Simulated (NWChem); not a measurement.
**B3LYP/6-31G(d) (spherical functions) run of HBr (hydrogen bromide)**

Aim: energy and forces of HBr (hydrogen bromide). Input form: an ASE script.

The calculation is run with NWChem 7.3.0.

8 further runs of the same task are left out: 8 that didn't finish.

**The experiment to reproduce.**

NIST CCCBDB quotes, for the gas: dipole moment 0.83 D.

The runs below are set against these values where they give the same quantity.

## (1) The structure to begin with

HBr has 2 atoms, charge 0, and is taken as a singlet. As SMILES, `Br`. The shape is that of a PBE0-D4/def2-TZVP optimisation.

Bond lengths: Br1–H2 1.420 Å.

## (2) Energy and gradient at B3LYP/6-31G(d) (spherical functions)

The input, brh.xyz:

```xyz
2
BrH
Br    -0.603220     0.217960    -0.305050
H      0.603220    -0.217960     0.305050
```

The input, run.py:

```python
from ase.io import read
from ase.calculators.nwchem import NWChem

atoms = read('brh.xyz')

calc = NWChem(
    label='brh',
    theory='dft',
    memory='2200 mb',
    basis='6-31G*',
    basispar='spherical bse',
    dft={'xc': 'b3lyp', 'mult': '1', 'grid': 'xfine', 'convergence': 'energy 1e-08', 'iterations': '100', 'mulliken': None},
)
atoms.calc = calc

forces = atoms.get_forces()
print(f"energy = {atoms.get_potential_energy():.6f} eV")
print("forces (eV/A):")
for s, f in zip(atoms.symbols, forces):
    print(f"{s:2s} {f[0]:10.5f} {f[1]:10.5f} {f[2]:10.5f}")
print("dipole (e A):", atoms.get_dipole_moment().round(4))
```

Launch:

```bash
$ export ASE_NWCHEM_COMMAND="nwchem PREFIX.nwi > PREFIX.nwo"
$ python run.py
```

Log:

```text
energy = -70054.982473 eV
forces (eV/A):
Br   -0.32746    0.11832   -0.16558
H     0.32746   -0.11832    0.16558
dipole (e A): [ 0.1947 -0.0703  0.0984]
```

The calculator wrote brh.nwi:

```
title "brh"

permanent_dir brh

scratch_dir brh

start brh

geometry units angstrom nocenter noautosym noautoz
  Br -6.0321999999999998e-01 2.1795999999999999e-01 -3.0504999999999999e-01
  H  6.0321999999999998e-01 -2.1795999999999999e-01 3.0504999999999999e-01
end

memory 2200 mb

basis spherical bse noprint
   * library 6-31G*
end

dft
  xc b3lyp
  mult 1
  grid xfine
  convergence energy 1e-08
  iterations 100
  mulliken
end

task dft gradient
```

brh.nwo:

```text
Northwest Computational Chemistry Package (NWChem) 7.3.0
             --------------------------------------------------------

           Job information
           ---------------

    nwchem branch   = 7.3.0
    use scalapack   = T
    input           = brh.nwi
    prefix          = brh.
    data base       = brh/brh.db
    status          = startup
    nproc           =        1

           Memory information
           ------------------

    heap     =     72089600 doubles =      550.0 Mbytes
    stack    =     72089597 doubles =      550.0 Mbytes
    global   =    144179200 doubles =     1100.0 Mbytes (distinct from heap & stack)
    total    =    288358397 doubles =     2200.0 Mbytes
    verify   = yes
    hardfail = no

           Directory information
           ---------------------

  0 permanent = brh
  0 scratch   = brh

[... 66 lines left out ...]
  convergence criterion.
[... 17 lines left out ...]
          Convergence on gradient requested:  5.00D-04
[... 25 lines left out ...]
          Convergence aids based upon iterative change in
[... 28 lines left out ...]
 1-e energy   =   -3607.204089
[... 39 lines left out ...]
         Total DFT energy =    -2574.473141874915
[... 2 lines left out ...]
    Exchange-Corr. energy =      -91.684387311785
[... 309 lines left out ...]
          Convergence on energy requested:  1.00D-08
[... 23 lines left out ...]
          Spatial weights used:  Erf1
[... 4 lines left out ...]
          total energy or number of iterations.
[... 18 lines left out ...]
                            NWChem DFT Gradient Module
                            --------------------------

                                        brh

  charge          =   0.00
  wavefunction    = closed shell

                         DFT ENERGY GRADIENTS

    atom               coordinates                        gradient
                 x          y          z           x          y          z
   1 Br     -1.139921   0.411885  -0.576461    0.006368  -0.002301   0.003220
   2 H       1.139921  -0.411885   0.576461   -0.006368   0.002301  -0.003220

                 ----------------------------------------
                 |  Time  |  1-e(secs)   |  2-e(secs)   |
                 ----------------------------------------
                 |  CPU   |       0.00   |       0.54   |
                 ----------------------------------------
                 |  WALL  |       0.00   |       0.54   |
                 ----------------------------------------

 Task  times  cpu:        8.1s     wall:        8.1s
 Total times  cpu:        8.2s     wall:        8.2s
```

It took 9.9 s on 1 thread of Intel Xeon Platinum 8259CL at 2.50GHz (Skylake/Cascade Lake), shared host; peak memory 0.12 GiB.

## (3) Outcome

At B3LYP/6-31G* (spherical functions):

| quantity | value |
| --- | --- |
| total energy | -2574.47314 Eh |
| dipole moment | 1.10 D |
| HOMO energy | -8.38 eV |
| LUMO energy | -0.14 eV |
| HOMO–LUMO gap | 8.24 eV |
| largest force on an atom | 0.386 eV/Å |

In words: The largest force is 0.39 eV/Å: the shape isn't a stationary point for this species at this level. The measured dipole moment is 0.83 D (NIST CCCBDB); the computed value is 0.27 D (33 %) too high.
